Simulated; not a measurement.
# NaB: a listed cell, distorted in several ways, part 2 of 2

A set of self-consistent runs on NaB under moves of single atoms, further strains and shifts, distortions that keep the symmetry, other functionals, to map its energy surface near the listed cell.

DFT PBE, scalar-relativistic, plane waves, PAW. The steps go on from the part before.

### Step 6. A single atom displaced

What differs from the listed cell: atom 2 (B) moved by 0.37 Å.

Input file input.yaml:

```yaml
crystal:
  lattice:
    - [0.0, 2.683869, 2.683869]
    - [2.683869, 0.0, 2.683869]
    - [2.683869, 2.683869, 0.0]
  atoms:
    - { symbol: Na, position: [0.0, 0.0, 0.0] }
    - { symbol: B, position: [0.4394437657, 0.4408633581, 0.6108120404] }
basis:
  ecutwfc: 420
kpoints:
  mp_grid: { grid: [12, 12, 12] }
hamiltonian:
  xc: pbe
scf:
  occupations: { method: gaussian, width: 0.1 }
output:
  forces: true
  stress: true
  eigenvalues: true
  populations: true
```

Output, cut to the lines that bear on the results:

```text
Warning: RAYON_NUM_THREADS=1 ignored (pool sized by the plan → 1); use --threads N
[...]
Pseudopotentials: kind: paw
Pseudopotential: Na, paw, valence charge 9, recommended cutoff 420 eV (normal), Na.paw
Pseudopotential: B, paw, valence charge 3, recommended cutoff 420 eV (normal), B.paw
Functional definition: PBE
[...]
Crystal: 2 atoms, lattice volume = 38.665 Å³
Basis set: ecut = 420 eV, 749 PW (Γ), exchange–correlation on 54×54×54 points (8 copies of the dense FFT grid, shifted against one another)
Bands: 10, of which v1, the nominal top of the filled ones, is band 6 counted from 1 (5 counted from 0)
Symmetry: 1 space group operations
Space group: P1 (ITA 1), of the structure as read, at distance tolerance 3.4e-5 Å
k-points: 868 of 1728 (time reversal used)
[...]
SCF iter   1: F=—  HF=-1638.458884 eV  |F-HF|=—  |Δ(HF+E_count)|=         —  Δρ=3.45e-3  dr2=7.70e-3  ethr=1.77e-3  ⟨swp⟩=5.5  Hψ=48352  notcnv=0
[...]
SCF iter   6: F=-1638.456716 eV  HF=-1638.456716 eV  |F-HF|=4.88e-8  |Δ(HF+E_count)|=   1.71e-7  Δρ=1.16e-5  dr2=7.63e-8  ethr=8.33e-10  ⟨swp⟩=5.6  Hψ=40305  notcnv=0
[...]
SCF converged after 6 iterations
Free energy (F): -1638.456716 eV
[...]
E sigma→0 (E₀):  -1638.454251 eV
Entropy (-TS):   -0.004932 eV (-2.466 meV/atom)
Fermi energy:    2.725250 eV
[...]
--- Forces (eV/Å), atoms counted from 1 ---
  atom   1  Na     0.26842636     0.25984709    -0.87552726
  atom   2  B     -0.26841571    -0.25983671     0.87550888
[...]
--- Stress (GPa, compression-positive) ---
        0.209250      -0.365086       1.014985
       -0.365086       0.160201       0.985508
        1.014985       0.985508       4.437240
  P = ⅓ Tr σ = 1.6022 GPa (16.022 kbar)
--- Band table (eV; the first three rows and the last of 868) ---
  k-point 0: bands = ["-48.4627", "-20.4001", "-20.3772", "-20.3743", "-4.4557", "4.9803", "5.0022", "5.0432", "9.9699", "12.9547"]
[...]
--- Löwdin populations: 2 sites ---
  site symbol       q [e]
     0     Na      8.3655
     1      B      3.6125
  spilling = 0.001836 (of n_electrons = 12.000000)
```

It took 19 s on 1 thread of an x86-64 CPU, shared host; peak memory 0.74 GiB.

Per atom:

| atom | Löwdin electrons |
| --- | --- |
| Na1 | 8.37 |
| B2 | 3.61 |

Sizes of the forces (eV/Å): Na1 0.95, B2 0.95.

### Step 7. A change within a subgroup

Against the listed cell: strain xx, yy, zz, yz, xz, xy = +5.0, +5.0, +5.0, -4.0, -4.0, +4.0 %; atoms moved by 0.06 Å root mean square, at most 0.06 Å.

Input file input.yaml:

```yaml
crystal:
  lattice:
    - [0.0, 2.7105466579, 2.7105466579]
    - [2.7105466579, 0.0, 2.7105466579]
    - [2.9252561779, 2.9252561779, -0.21470952]
  atoms:
    - { symbol: Na, position: [0.0064535594, 0.0064535594, -0.0193606783] }
    - { symbol: B, position: [0.4935464406, 0.4935464406, 0.5193606783] }
basis:
  ecutwfc: 420
kpoints:
  mp_grid: { grid: [12, 12, 12] }
hamiltonian:
  xc: pbe
scf:
  occupations: { method: gaussian, width: 0.1 }
output:
  forces: true
  stress: true
  eigenvalues: true
  populations: true
```

Output, cut to the lines that bear on the results:

```text
Warning: RAYON_NUM_THREADS=1 ignored (pool sized by the plan → 1); use --threads N
[...]
[... 4 set-up lines as earlier in the session ...]
[...]
Crystal: 2 atoms, lattice volume = 44.562 Å³
Basis set: ecut = 420 eV, 875 PW (Γ), exchange–correlation on 54×54×60 points (8 copies of the dense FFT grid, shifted against one another)
Bands: 10, of which v1, the nominal top of the filled ones, is band 6 counted from 1 (5 counted from 0)
[... 2 set-up lines as earlier in the session ...]
k-points: 189 of 1728 (time reversal used)
[...]
SCF iter   1: F=—  HF=-1638.564209 eV  |F-HF|=—  |Δ(HF+E_count)|=         —  Δρ=1.96e-3  dr2=2.80e-3  ethr=1.77e-3  ⟨swp⟩=5.3  Hψ=10398  notcnv=0
[...]
SCF iter   6: F=-1638.563805 eV  HF=-1638.563805 eV  |F-HF|=1.31e-8  |Δ(HF+E_count)|=   4.62e-8  Δρ=5.81e-6  dr2=1.91e-8  ethr=8.33e-10  ⟨swp⟩=5.2  Hψ=8306  notcnv=0
[...]
SCF converged after 6 iterations
Free energy (F): -1638.563805 eV
[...]
E sigma→0 (E₀):  -1638.560677 eV
Entropy (-TS):   -0.006256 eV (-3.128 meV/atom)
Fermi energy:    1.922488 eV
[...]
--- Forces (eV/Å), atoms counted from 1 ---
  atom   1  Na     0.13731050     0.13731050    -0.13731050
  atom   2  B     -0.13731167    -0.13731167     0.13731167
[...]
--- Stress (GPa, compression-positive) ---
       -2.673333       0.124396      -0.124396
        0.124396      -2.673333      -0.124396
       -0.124396      -0.124396      -2.673333
  P = ⅓ Tr σ = -2.6733 GPa (-26.733 kbar)
--- Band table (eV; the first three rows and the last of 189) ---
  k-point 0: bands = ["-49.4558", "-21.3734", "-21.3734", "-21.3716", "-4.8643", "3.5153", "4.2039", "4.2039", "7.7028", "10.7875"]
[...]
--- Löwdin populations: 2 sites ---
  site symbol       q [e]
     0     Na      8.3911
     1      B      3.5862
  spilling = 0.001892 (of n_electrons = 12.000000)
```

It took 5.7 s on 1 thread of an x86-64 CPU, shared host; peak memory 0.43 GiB.

Per atom:

| atom | Löwdin electrons |
| --- | --- |
| Na1 | 8.39 |
| B2 | 3.59 |

### Step 8. A single atom displaced

Against the listed cell: atom 2 (B) moved by 0.05 Å.

Input file input.yaml:

```yaml
crystal:
  lattice:
    - [0.0, 2.683869, 2.683869]
    - [2.683869, 0.0, 2.683869]
    - [2.683869, 2.683869, 0.0]
  atoms:
    - { symbol: Na, position: [0.0, 0.0, 0.0] }
    - { symbol: B, position: [0.4945377364, 0.4946755971, 0.4963150213] }
basis:
  ecutwfc: 420
kpoints:
  mp_grid: { grid: [12, 12, 12] }
hamiltonian:
  xc: pbe
scf:
  occupations: { method: gaussian, width: 0.1 }
output:
  forces: true
  stress: true
  eigenvalues: true
```

Output, cut to the lines that bear on the results:

```text
Warning: RAYON_NUM_THREADS=1 ignored (pool sized by the plan → 1); use --threads N
[...]
[... 4 set-up lines as earlier in the session ...]
[...]
Crystal: 2 atoms, lattice volume = 38.665 Å³
Basis set: ecut = 420 eV, 749 PW (Γ), exchange–correlation on 54×54×54 points (8 copies of the dense FFT grid, shifted against one another)
Bands: 10, of which v1, the nominal top of the filled ones, is band 6 counted from 1 (5 counted from 0)
[... 2 set-up lines as earlier in the session ...]
k-points: 868 of 1728 (time reversal used)
[...]
SCF iter   1: F=—  HF=-1638.628264 eV  |F-HF|=—  |Δ(HF+E_count)|=         —  Δρ=3.94e-3  dr2=1.05e-2  ethr=1.77e-3  ⟨swp⟩=5.4  Hψ=47972  notcnv=0
[...]
SCF iter   6: F=-1638.624834 eV  HF=-1638.624834 eV  |F-HF|=2.74e-9  |Δ(HF+E_count)|=   1.52e-7  Δρ=3.52e-6  dr2=5.67e-9  ethr=8.33e-10  ⟨swp⟩=5.7  Hψ=38827  notcnv=0
[...]
SCF converged after 6 iterations
Free energy (F): -1638.624834 eV
[...]
E sigma→0 (E₀):  -1638.622292 eV
Entropy (-TS):   -0.005084 eV (-2.542 meV/atom)
Fermi energy:    2.721886 eV
[...]
--- Forces (eV/Å), atoms counted from 1 ---
  atom   1  Na    -0.05639872    -0.05726576    -0.06759187
  atom   2  B      0.05639852     0.05726557     0.06759162
[...]
--- Stress (GPa, compression-positive) ---
        0.187363      -0.012852      -0.015161
       -0.012852       0.188249      -0.015394
       -0.015161      -0.015394       0.199815
  P = ⅓ Tr σ = 0.1918 GPa (1.918 kbar)
--- Band table (eV; the first three rows and the last of 868) ---
  k-point 0: bands = ["-48.4262", "-20.3444", "-20.3443", "-20.3442", "-4.4567", "5.0701", "5.0702", "5.0712", "10.1190", "12.9374"]
[...]
```

It took 14 s on 1 thread of an x86-64 CPU, shared host; peak memory 0.75 GiB.

Sizes of the forces (eV/Å): Na1 0.11, B2 0.11.

### Step 9. A change within the space group

What differs from the listed cell: strain xx, yy, zz, yz, xz, xy = -0.5, -0.5, -0.5, +0.0, +0.0, +0.0 %.

Input file input.yaml:

```yaml
crystal:
  lattice:
    - [0.0, 2.6708253967, 2.6708253967]
    - [2.6708253967, 0.0, 2.6708253967]
    - [2.6708253967, 2.6708253967, 0.0]
  atoms:
    - { symbol: Na, position: [0.0, 0.0, 0.0] }
    - { symbol: B, position: [0.5, 0.5, 0.5] }
basis:
  ecutwfc: 420
kpoints:
  mp_grid: { grid: [14, 14, 14] }
hamiltonian:
  xc: pbe
scf:
  occupations: { method: gaussian, width: 0.1 }
output:
  forces: true
  stress: true
  eigenvalues: true
```

Output, cut to the lines that bear on the results:

```text
Warning: RAYON_NUM_THREADS=1 ignored (pool sized by the plan → 1); use --threads N
[...]
[... 4 set-up lines as earlier in the session ...]
[...]
Crystal: 2 atoms, lattice volume = 38.104 Å³
Basis set: ecut = 420 eV, 725 PW (Γ), exchange–correlation on 54×54×54 points (8 copies of the dense FFT grid, shifted against one another)
Bands: 10, of which v1, the nominal top of the filled ones, is band 6 counted from 1 (5 counted from 0)
[... 1 set-up line as earlier in the session ...]
Space group: Fm-3m (ITA 225), of the structure as read, at distance tolerance 3.4e-5 Å
k-points: 104 of 2744
[...]
SCF iter   1: F=—  HF=-1638.627951 eV  |F-HF|=—  |Δ(HF+E_count)|=         —  Δρ=4.00e-3  dr2=1.06e-2  ethr=1.77e-3  ⟨swp⟩=5.2  Hψ=5745  notcnv=0
[...]
SCF iter   6: F=-1638.624481 eV  HF=-1638.624481 eV  |F-HF|=2.00e-9  |Δ(HF+E_count)|=   1.05e-7  Δρ=3.01e-6  dr2=4.05e-9  ethr=8.33e-10  ⟨swp⟩=5.4  Hψ=4606  notcnv=0
[...]
SCF converged after 6 iterations
Free energy (F): -1638.624481 eV
[...]
E sigma→0 (E₀):  -1638.621640 eV
Entropy (-TS):   -0.005680 eV (-2.840 meV/atom)
Fermi energy:    2.794004 eV
[...]
--- Forces (eV/Å), atoms counted from 1 ---
  atom   1  Na    -0.00000000     0.00000000    -0.00000000
  atom   2  B      0.00000000    -0.00000000     0.00000000
[...]
--- Stress (GPa, compression-positive) ---
        0.531425       0.000000       0.000000
       -0.000000       0.531425      -0.000000
        0.000000       0.000000       0.531425
  P = ⅓ Tr σ = 0.5314 GPa (5.314 kbar)
--- Band table (eV; the first three rows and the last of 104) ---
  k-point 0: bands = ["-48.3143", "-20.2323", "-20.2323", "-20.2323", "-4.4118", "5.1928", "5.1928", "5.1928", "10.3589", "13.0857"]
[...]
```

Run time: 1.3 s. Hardware: 1 thread of an x86-64 CPU, shared host; peak memory 0.38 GiB.

### Step 10. Results

What follows sums up all 2 parts.

```
step                                             case  energy (meV/atom)  pressure (GPa)  largest force (eV/Å)  gap on the mesh (eV)
                             listed cell, run earlier                  0             0.1                  0.00                  0.00
   2                  a change within the space group              +22.2            -2.5                  0.00                  0.00
   3             a distortion that keeps the symmetry              +14.6             3.0                  0.00                  0.00
   4  another functional, on a distorted cell: r2SCAN                n/a             3.0                  0.00                  0.00
   5                       a change within a subgroup             +11.5*            -2.6                  0.14                  0.00
   6                          a single atom displaced             +84.2*             1.6                  0.95                  0.00
   7                       a change within a subgroup             +31.0*            -2.7                  0.24                  0.00
   8                          a single atom displaced              +0.2*             0.2                  0.11                  0.00
   9                  a change within the space group               +0.5             0.5                  0.00                  0.00
```

Energies are counted from the listed cell, with the smearing taken to zero; a star marks another k mesh, which can shift energies by itself, so starred rows don't rank against the others. Other atoms or functionals have another zero of energy (n/a). A gap of 0.00 means none on the mesh at this level.

In words: At the listed geometry the pressure is 0.1 GPa and the largest force 0.00 eV/Å: close to this functional's equilibrium. The lowest comparable point ties with the listed cell within 3 meV/atom. The costliest is step 6, at 84 meV/atom. Among the distorted cells of the listed formula and level the largest force, 0.95 eV/Å, comes in step 6, shared by 2 atoms. The pressure is 3.0 GPa in the smallest cell and -2.7 GPa in the largest; between them shape and moved atoms count too. The distorted cells of the listed formula and level show no gap on the mesh.
